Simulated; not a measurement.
# RhPb: properties at the relaxed cell

Aim: for RhPb, see whether it has a gap, which orbitals make up the states near it and how charge is shared, compare with the cell as listed and measure the bulk modulus from energies at several volumes.

Computed with an electronic-structure code (DFT r2SCAN, scalar-relativistic, plane waves, PAW, unless a step's input says otherwise).

1 further run of the same task is left out (set aside as unsound or not needed).

### 1 The starting structure

The structure is hexagonal, space group P6/mmm (No. 191). Conventional cell: a = 5.705 Å, b = 5.705 Å, c = 4.459 Å, α = 90.00°, β = 90.00°, γ = 120.00°. Around Rh (site symmetry mmm) lie 6 Pb at 2.77 to 2.85 Å and 4 Rh at 2.85 Å. Pb (site symmetry -6m2) is surrounded by 6 Rh at 2.77 Å. Pb (site symmetry 6/mmm) has 6 Rh at 2.85 Å as nearest neighbours.

As a file:

```cif
data_structure
_symmetry_space_group_name_H-M 'P 1'
_symmetry_Int_Tables_number 1
_cell_length_a 5.7049
_cell_length_b 5.7049
_cell_length_c 4.4593
_cell_angle_alpha 90.000
_cell_angle_beta 90.000
_cell_angle_gamma 120.000
_cell_volume 125.68
loop_
_atom_site_label
_atom_site_type_symbol
_atom_site_fract_x
_atom_site_fract_y
_atom_site_fract_z
_atom_site_occupancy
Rh1 Rh 0.50000 0.00000 0.00000 1
Rh2 Rh 0.50000 0.50000 0.00000 1
Rh3 Rh 0.00000 0.50000 0.00000 1
Pb1 Pb 0.33333 0.66667 0.50000 1
Pb2 Pb 0.66667 0.33333 0.50000 1
Pb3 Pb 0.00000 0.00000 0.00000 1
```

This cell was relaxed beforehand with the same method: volume 20.95 Å³/atom, gap on the mesh none (metal).

### 2 Electronic structure at the relaxed geometry

File input.yaml:

```yaml
crystal:
  lattice:
    - [5.7048548443, 0.0, 0.0]
    - [-2.8524274222, 4.9405492201, 0.0]
    - [0.0, 0.0, 4.4592571727]
  atoms:
    - { symbol: Rh, position: [0.5, 0.0, 0.0] }
    - { symbol: Rh, position: [0.5, 0.5, 0.0] }
    - { symbol: Rh, position: [0.0, 0.5, 0.0] }
    - { symbol: Pb, position: [0.3333333333, 0.6666666667, 0.5] }
    - { symbol: Pb, position: [0.6666666667, 0.3333333333, 0.5] }
    - { symbol: Pb, position: [0.0, 0.0, 0.0] }
basis:
  ecutwfc: 500
kpoints:
  mp_grid: { grid: [6, 6, 8] }
  band_path:
    path:
      - [[0.0, 0.0, 0.0], [0.5, 0.0, 0.0], [0.33333333, 0.33333333, 0.0], [0.0, 0.0, 0.0], [0.0, 0.0, 0.5], [0.5, 0.0, 0.5], [0.33333333, 0.33333333, 0.5], [0.0, 0.0, 0.5]]
      - [[0.5, 0.0, 0.5], [0.5, 0.0, 0.0]]
      - [[0.33333333, 0.33333333, 0.5], [0.33333333, 0.33333333, 0.0]]
    npoints: 14
hamiltonian:
  xc: r2scan
scf:
  occupations: { method: gaussian, width: 0.1 }
  n_extra_bands: 15
output:
  forces: true
  stress: true
  eigenvalues: true
  populations: true
  dos: { projected: true, de: 0.02, nscf_kmesh: { grid: [9, 9, 12] } }
  bader: true
  write_density: true
  write_potential: true
  elf: true
  volumetric_format: npy
```

On the command line:

```console
dft run input.yaml --threads 2 --pin off --max-ram 5120MiB --backend cpu --events-out ev --progress --plain --runs-dir out
```

The program printed:

```text
Warning: RAYON_NUM_THREADS=2 ignored (pool sized by the plan → 2); use --threads N
scf.n_extra_bands = 15 over 47 filled bands (N_el = 93.0): the run solves 62 bands
Engine: dft, aarch64-unknown-linux-gnu
Pseudopotentials: kind: paw
Pseudopotential: Rh, paw, valence charge 17, recommended cutoff 500 eV (meta_gga), Rh.paw
Pseudopotential: Pb, paw, valence charge 14, recommended cutoff 500 eV (meta_gga), Pb.paw
Functional definition: r2SCAN
  parameter k0 = 0.174
  parameter k1 = 0.065
  parameter a1 = 4.9479
  exchange = r2scan_x(k0 = k0, k1 = k1, a1 = a1)
  correlation = r2scan_c
Crystal: 6 atoms, lattice volume = 125.685 Å³
Basis set: ecut = 500 eV, 3197 PW (Γ), exchange–correlation on 180×180×144 points (64 copies of the dense FFT grid, shifted against one another)
Bands: 62, of which v1, the nominal top of the filled ones, is band 47 counted from 1 (46 counted from 0)
Symmetry: 24 space group operations
Space group: P6/mmm (ITA 191), of the structure as read, at distance tolerance 5.0e-5 Å
k-points: 35 of 288
Non-local potential: Rh, projectors of the file, l = 0: 3, l = 1: 2, l = 2: 2, l = 3: 1
Non-local potential: Pb, projectors of the file, l = 0: 2, l = 1: 2, l = 2: 2, l = 3: 2
PAW form: soft (Blöchl's): semilocal exchange-correlation on the pseudo side does not see the compensation charge
PAW frozen core: Rh, regenerated for the run's functional (the file was generated under x = pbe(κ = 0.804, μ = 0.2195149727645171), c = pbe(β = 0.06672455060314922))
PAW frozen core: Pb, regenerated for the run's functional (the file was generated under x = pbe(κ = 0.804, μ = 0.2195149727645171), c = pbe(β = 0.06672455060314922))
PAW one-centre angular grid: Rh, 590 points (default); XC on 160 Gauss nodes
PAW one-centre angular grid: Pb, 590 points (default); XC on 160 Gauss nodes
Initial density: superposition of atomic densities (neutral atoms: chi_scale 0, normalization atom), corrected by the library's trained network
Initial wavefunctions: pseudopotential atomic-orbital guess
Functional: x = r2scan, c = r2scan; τ floored in thin density (d = 2e-4 eV/Å³)
SCF iter   1: F=—  HF=-55009.268785 eV  |F-HF|=—  |Δ(HF+E_count)|=         —  Δρ=1.06e-2  dr2=1.57e-1  dr2_τ=5.18e-2  ethr=1.77e-3  ⟨swp⟩=7.2  Hψ=9715  notcnv=0  defer=134
preconditioner: auto → LDOS  [metal: Δε(μ)=0.022 eV  Ē_g=15.651 eV  σ=0.100 eV  W_gap=0.12  n_scr=32 (ndim 8)  ℏωp=27.5 eV  f_vac=0.035  D(μ)=2.03/eV (n_scr^D=8)  β→1.0]
SCF iter   2: F=—  HF=-55009.291268 eV  |F-HF|=—  |Δ(HF+E_count)|=   2.25e-2  Δρ=5.91e-3  dr2=4.70e-2  dr2_τ=5.27e-3  ethr=1.68e-4  ⟨swp⟩=2.0  Hψ=3966  notcnv=0  defer=305
SCF iter   3: F=—  HF=-55009.282067 eV  |F-HF|=—  |Δ(HF+E_count)|=   9.20e-3  Δρ=1.75e-3  dr2=4.50e-3  dr2_τ=3.75e-4  ethr=5.06e-5  ⟨swp⟩=2.0  Hψ=3125  notcnv=0  defer=305
SCF iter   4: F=—  HF=-55009.281381 eV  |F-HF|=—  |Δ(HF+E_count)|=   6.86e-4  Δρ=2.94e-4  dr2=9.15e-5  dr2_τ=1.35e-5  ethr=4.84e-6  ⟨swp⟩=2.0  Hψ=2402  notcnv=0  defer=305
SCF iter   5: F=—  HF=-55009.281313 eV  |F-HF|=—  |Δ(HF+E_count)|=   6.82e-5  Δρ=8.29e-5  dr2=9.27e-6  dr2_τ=7.22e-7  ethr=9.84e-8  ⟨swp⟩=2.0  Hψ=3056  notcnv=0  defer=305
SCF iter   6: F=—  HF=-55009.281318 eV  |F-HF|=—  |Δ(HF+E_count)|=   5.23e-6  Δρ=1.64e-5  dr2=3.89e-7  dr2_τ=2.69e-8  ethr=9.97e-9  ⟨swp⟩=2.0  Hψ=3073  notcnv=0  defer=305
SCF iter   7: F=-55009.281319 eV  HF=-55009.281319 eV  |F-HF|=1.66e-8  |Δ(HF+E_count)|=   2.06e-7  Δρ=4.68e-6  dr2=1.87e-8  dr2_τ=1.64e-9  ethr=1.08e-10  ⟨swp⟩=19.9  Hψ=19222  notcnv=0
SCF 1 converged in 7 iterations: F = -55009.281319 eV  dr2 = 1.87e-8
NSCF: frozen V_eff on 129 k-points
NSCF: frozen V_eff on 84 k-points
SCF converged after 7 iterations
Free energy (F): -55009.281319 eV
Harris-Foulkes:  -55009.281319 eV  (|F-HF|=1.66e-8)
Internal energy: -55009.271467 eV  (E = F + TS)
E sigma→0 (E₀):  -55009.276393 eV
Entropy (-TS):   -0.009852 eV (-1.642 meV/atom)
Fermi energy:    15.080918 eV
--- Per-component energies (eV) ---
  E_band       = -598.275733
  E_kinetic    = 2603.296479
  E_local      = -9968.766575  (includes V_loc(G=0)·N_el)
  E_nonlocal   = 2130.601895
  E_hartree    = 3902.400099
  E_xc         = -1271.172696
  E_vxc        = -1373.855268  (∫ρ·V_xc dr)
  E_paw        = -42136.055758  (= ΣΔE_a)
  E_vpaw       = -1890.132286  (= ΣTr[D̂ρ^β])
  E_aug_tail   = 0.001865  (compensation charges beyond the density's cutoff)
  E_vtau       = 95.781603  (kinetic-family band-sum trace: ∫τ·v_τ [+ j·A + Jᵃ·Aᵃ] dr)
  E_ewald      = -10271.363404
  E_core_change = 1.786629  (= ΣΔE_core)
  E_smearing   = -0.009852  (= −TS)
  E_closure    = -0.000000  (closes the sum)
  Σ components = -55009.281319   (vs F -55009.281319, Δ=0.00e0)
--- Forces (eV/Å), atoms counted from 1 ---
  atom   1  Rh     0.00000000     0.00000000     0.00000000
  atom   2  Rh     0.00000000     0.00000000     0.00000000
  atom   3  Rh    -0.00000000     0.00000000     0.00000000
  atom   4  Pb    -0.00000000    -0.00000000     0.00000000
  atom   5  Pb     0.00000000     0.00000000     0.00000000
  atom   6  Pb     0.00000000     0.00000000     0.00000000
  max |Σ_I F_I| component: 2.78e-17 eV/Å
--- Stress (GPa, compression-positive) ---
       -0.002765      -0.000000       0.000000
       -0.000000      -0.002765       0.000000
        0.000000       0.000000       0.008229
  P = ⅓ Tr σ = 0.0009 GPa (0.009 kbar)
--- Band table (eV; the first three rows and the last of 35) ---
  k-point 0: bands = ["-65.1241", "-65.0945", "-65.0945", "-32.4711", "-32.3062", "-32.2984", "-32.2984", "-32.2714", "-32.2714", "-32.1365", "-32.1365", "-32.1225", "-2.7623", "-2.6430", "-2.6430", "-2.5990", "-2.5990", "-2.5793", "-2.5181", "-2.5181", "-2.5076", "-2.5076", "-2.4323", "-2.4323", "-2.4296", "-2.4296", "-2.3539", "3.2239", "6.0240", "7.8253", "10.2094", "10.7086", "10.7086", "10.8518", "11.9104", "11.9104", "12.5675", "12.5675", "13.1210", "13.1210", "13.3087", "14.0089", "14.1023", "14.1023", "14.1571", "14.1571", "15.0168", "15.7531", "17.1938", "17.1938", "18.2097", "19.1124", "19.7605", "19.7605", "20.7366", "22.2140", "22.8029", "22.8029", "23.4553", "24.8724", "24.8724", "25.3922"]
  k-point 1: bands = ["-65.1241", "-65.0945", "-65.0945", "-32.4708", "-32.3068", "-32.2984", "-32.2984", "-32.2714", "-32.2714", "-32.1365", "-32.1365", "-32.1224", "-2.7581", "-2.6441", "-2.6441", "-2.5964", "-2.5964", "-2.5701", "-2.5456", "-2.5456", "-2.4902", "-2.4902", "-2.4377", "-2.4377", "-2.4185", "-2.4185", "-2.3583", "3.3527", "6.0074", "7.5921", "10.6483", "10.6567", "10.8689", "10.8689", "11.9287", "11.9287", "12.3284", "12.3284", "12.8815", "13.3784", "13.3784", "13.9956", "14.1061", "14.1061", "14.1365", "14.1365", "15.1146", "15.7533", "16.8829", "16.8829", "17.5390", "19.6875", "19.6875", "19.7659", "19.8787", "22.0922", "22.0922", "23.2625", "24.3981", "25.1855", "25.1855", "25.9602"]
  k-point 2: bands = ["-65.1240", "-65.0945", "-65.0945", "-32.4701", "-32.3081", "-32.2985", "-32.2985", "-32.2713", "-32.2713", "-32.1366", "-32.1366", "-32.1224", "-2.7483", "-2.6478", "-2.6478", "-2.5920", "-2.5920", "-2.5791", "-2.5791", "-2.5479", "-2.4791", "-2.4791", "-2.4341", "-2.4341", "-2.4076", "-2.4076", "-2.3688", "3.7229", "5.9138", "7.1937", "10.0624", "11.2765", "11.2765", "11.6846", "11.9919", "11.9919", "12.0443", "12.0443", "12.3403", "13.7604", "13.7604", "13.9638", "14.1015", "14.1015", "14.1143", "14.1143", "15.0914", "15.7539", "16.0151", "16.0151", "16.5464", "18.1170", "19.4588", "19.4588", "21.3317", "21.3317", "21.7147", "25.3764", "25.3764", "25.4253", "25.9126", "27.1314"]
  k-point 34: bands = ["-65.1092", "-65.1092", "-65.0945", "-32.3446", "-32.3446", "-32.2906", "-32.2906", "-32.2712", "-32.2376", "-32.1995", "-32.1705", "-32.1705", "-2.7162", "-2.7012", "-2.6343", "-2.6343", "-2.5908", "-2.5869", "-2.5869", "-2.5187", "-2.5187", "-2.4622", "-2.4622", "-2.3928", "-2.3596", "-2.3596", "-2.3029", "5.6793", "5.6793", "6.1447", "10.2374", "10.2374", "10.2627", "11.4538", "11.4538", "12.0780", "12.1489", "12.1489", "12.7404", "12.7404", "13.2293", "13.5969", "13.8269", "13.8269", "13.8708", "13.8708", "14.4076", "14.4667", "16.4121", "18.2246", "18.2246", "19.5099", "19.5099", "19.5252", "22.1427", "24.4750", "24.4750", "25.3840", "25.5005", "25.6732", "25.6732", "25.7610"]
--- Löwdin populations: 6 sites ---
  site symbol       q [e]
     0     Rh     16.9513
     1     Rh     16.9513
     2     Rh     16.9513
     3     Pb     13.9524
     4     Pb     13.9524
     5     Pb     13.8772
  spilling = 0.003916 (of n_electrons = 93.000000)
--- Bader charges: 6 sites ---
  site symbol  charge [e]  shift [e]
     0     Rh     -0.4183     0.0000
     1     Rh     -0.4184     0.0000
     2     Rh     -0.4183     0.0000
     3     Pb      0.3876     0.0000
     4     Pb      0.3876     0.0000
     5     Pb      0.4798     0.0000
  estimated error of the sums over rays = 3.6e-4 e
```

Run time: 73 s. Hardware: 2 threads of Arm Neoverse V2, shared host; peak memory 1.1 GiB.

By site:

| atom | Löwdin electrons | Bader charge (e) | Bader volume (Å³) |
| --- | --- | --- | --- |
| Rh1 | 16.95 | -0.42 | 18.0 |
| Rh2 | 16.95 | -0.42 | 18.0 |
| Rh3 | 16.95 | -0.42 | 18.0 |
| Pb4 | 13.95 | +0.39 | 22.7 |
| Pb5 | 13.95 | +0.39 | 22.7 |
| Pb6 | 13.88 | +0.48 | 26.4 |

The Löwdin counts miss 0.36 of the 93 electrons, which the atomic orbitals do not span, so they are no charges.

From bands.tsv, the levels nearest the Fermi level at the path's corners, in eV from the Fermi level:

```tsv
point	band 44	band 45	band 46	band 47	band 48	band 49	band 50	band 51
Γ	-0.98	-0.92	-0.92	-0.06	0.67	2.11	2.11	3.13
M	-1.06	-0.96	0.94	1.07	1.85	1.93	2.31	3.94
K	-1.17	-0.67	0.87	0.99	0.99	2.69	2.89	2.89
Γ	-0.98	-0.92	-0.92	-0.06	0.67	2.11	2.11	3.13
A	-1.11	-0.89	-0.89	-0.80	-0.80	-0.44	0.28	0.67
L	-1.22	-1.13	-0.98	-0.61	-0.39	0.30	1.87	3.40
H	-1.25	-1.21	-1.21	-0.67	-0.61	1.33	3.14	3.14
A	-1.11	-0.89	-0.89	-0.80	-0.80	-0.44	0.28	0.67
L	-1.22	-1.13	-0.98	-0.61	-0.39	0.30	1.87	3.40
M	-1.06	-0.96	0.94	1.07	1.85	1.93	2.31	3.94
H	-1.25	-1.21	-1.21	-0.67	-0.61	1.33	3.14	3.14
K	-1.17	-0.67	0.87	0.99	0.99	2.69	2.89	2.89
```

States per cell in windows of 1 eV, from dos.tsv and pdos.tsv (zero at the Fermi level):

```csv
from,to,total,Rh 4d,Pb 6p
-8,-7,0.09,0.01,0.00
-7,-6,0.00,0.00,0.00
-6,-5,0.86,0.28,0.38
-5,-4,4.76,2.45,1.83
-4,-3,7.49,5.68,1.49
-3,-2,8.20,6.49,1.43
-2,-1,7.08,6.40,0.43
-1,0,4.65,3.53,0.84
0,1,3.65,1.86,1.40
1,2,2.62,0.87,1.28
2,3,2.47,0.52,1.46
3,4,1.82,0.25,1.05
4,5,3.03,0.29,1.92
5,6,2.13,0.16,1.12
```

A further 60 or so states lie below the table's range.

Density in a lattice plane of the grid's cell (edges 5.70 and 5.70 Å, at 0.000 of the third edge), which holds Rh and Pb.

Ten even steps from ' ' (0.22 e/Å³) to '@' (14.64 e/Å³):
```
++--..            ::++####++::            ..--++
::..            ..::====--..              ..::::
                  ......                    ....
                                                
                                                
                                                
  ......                  ......                
--====::..            ::--====::..            ::
%%%%**--            ::++##%%++::            ::++
@@%%==::          ..==%%@@%%==..          ::==%%
%%++::            ::++%%##++::            --**%%
--::            ..::====--::            ..::====
                  ......                  ......
                                                
                                                
                                                
  ....                    ......                
::::::..              ..--====::..            ..
++++--..            ::++####++::            ..--
##++--..          ::++%%@@%%++::          ..--++
```
Columns run along the first of these edges and rows up along the second, over one cell in 24 and 20 even steps from the bottom left corner. Atoms in the plane (fractional): Rh at (0.50, 0.00), Rh at (0.50, 0.50), Rh at (0.00, 0.50), Pb at (0.00, 0.00).

ELF in the same plane.

Values, 12 rows by 12 columns:
```
0.09 0.33 0.33 0.23 0.41 0.72 0.70 0.41 0.23 0.32 0.35 0.10
0.35 0.33 0.30 0.22 0.29 0.46 0.30 0.22 0.30 0.32 0.36 0.35
0.28 0.23 0.22 0.26 0.20 0.20 0.26 0.22 0.23 0.28 0.32 0.32
0.35 0.41 0.29 0.20 0.22 0.20 0.30 0.41 0.34 0.23 0.30 0.23
0.73 0.72 0.46 0.20 0.20 0.47 0.72 0.73 0.41 0.22 0.22 0.41
0.78 0.70 0.30 0.26 0.30 0.72 0.78 0.72 0.30 0.26 0.30 0.70
0.73 0.41 0.22 0.22 0.41 0.73 0.72 0.47 0.20 0.20 0.46 0.72
0.35 0.23 0.30 0.23 0.34 0.41 0.30 0.20 0.22 0.20 0.29 0.41
0.28 0.32 0.32 0.28 0.23 0.22 0.26 0.20 0.20 0.26 0.22 0.23
0.35 0.35 0.36 0.32 0.30 0.22 0.30 0.46 0.29 0.22 0.30 0.33
0.09 0.10 0.35 0.32 0.23 0.41 0.70 0.72 0.41 0.23 0.33 0.33
0.00 0.09 0.35 0.28 0.35 0.73 0.78 0.73 0.35 0.28 0.35 0.09
```
Columns run along the first of these edges and rows up along the second, over one cell in 12 and 12 even steps from the bottom left corner. Atoms in the plane (fractional): Rh at (0.50, 0.00), Rh at (0.50, 0.50), Rh at (0.00, 0.50), Pb at (0.00, 0.00).

Both are smooth fields of the valence electrons: close to the nuclei they are not physical.

### 3 The cell as listed, for comparison

File input.yaml:

```yaml
crystal:
  lattice:
    - [5.678, 0.0, 0.0]
    - [-2.839, 4.9172922427, 0.0]
    - [0.0, 0.0, 4.428]
  atoms:
    - { symbol: Rh, position: [0.5, 0.0, 0.0] }
    - { symbol: Rh, position: [0.5, 0.5, 0.0] }
    - { symbol: Rh, position: [0.0, 0.5, 0.0] }
    - { symbol: Pb, position: [0.3333333333, 0.6666666667, 0.5] }
    - { symbol: Pb, position: [0.6666666667, 0.3333333333, 0.5] }
    - { symbol: Pb, position: [0.0, 0.0, 0.0] }
basis:
  ecutwfc: 500
kpoints:
  mp_grid: { grid: [6, 6, 8] }
hamiltonian:
  xc: r2scan
scf:
  occupations: { method: gaussian, width: 0.1 }
output:
  forces: true
  stress: true
  eigenvalues: true
  populations: true
```

On the command line:

```console
dft run input.yaml --threads 2 --pin off --max-ram 5120MiB --backend cpu --events-out ev --progress --plain --runs-dir out
```

The program printed (excerpt; [...] marks lines left out):

```text
[...]
SCF converged after 7 iterations
Free energy (F): -55009.267574 eV
[...]
E sigma→0 (E₀):  -55009.262609 eV
Entropy (-TS):   -0.009930 eV (-1.655 meV/atom)
Fermi energy:    15.414640 eV
[...]
--- Forces (eV/Å), atoms counted from 1 ---
  atom   1  Rh     0.00000000     0.00000000     0.00000000
  atom   2  Rh     0.00000000     0.00000000     0.00000000
  atom   3  Rh     0.00000000     0.00000000     0.00000000
[...]
        2.006906       0.000000       0.000000
        0.000000       2.006906       0.000000
        0.000000       0.000000       2.412632
  P = ⅓ Tr σ = 2.1421 GPa (21.421 kbar)
--- Band table (eV; the first three rows and the last of 35) ---
[...]
--- Löwdin populations: 6 sites ---
  site symbol       q [e]
     0     Rh     16.9522
     1     Rh     16.9522
     2     Rh     16.9522
     3     Pb     13.9491
     4     Pb     13.9491
     5     Pb     13.8762
  spilling = 0.003968 (of n_electrons = 93.000000)
```

Run time: 16 s. Hardware: 2 threads of Arm Neoverse V2, shared host; peak memory 0.84 GiB.

By site:

| atom | Löwdin electrons |
| --- | --- |
| Rh1 | 16.95 |
| Rh2 | 16.95 |
| Rh3 | 16.95 |
| Pb4 | 13.95 |
| Pb5 | 13.95 |
| Pb6 | 13.88 |

The Löwdin counts miss 0.37 of the 93 electrons, which the atomic orbitals do not span, so they are no charges.

(Continued in part 2 of 3.)
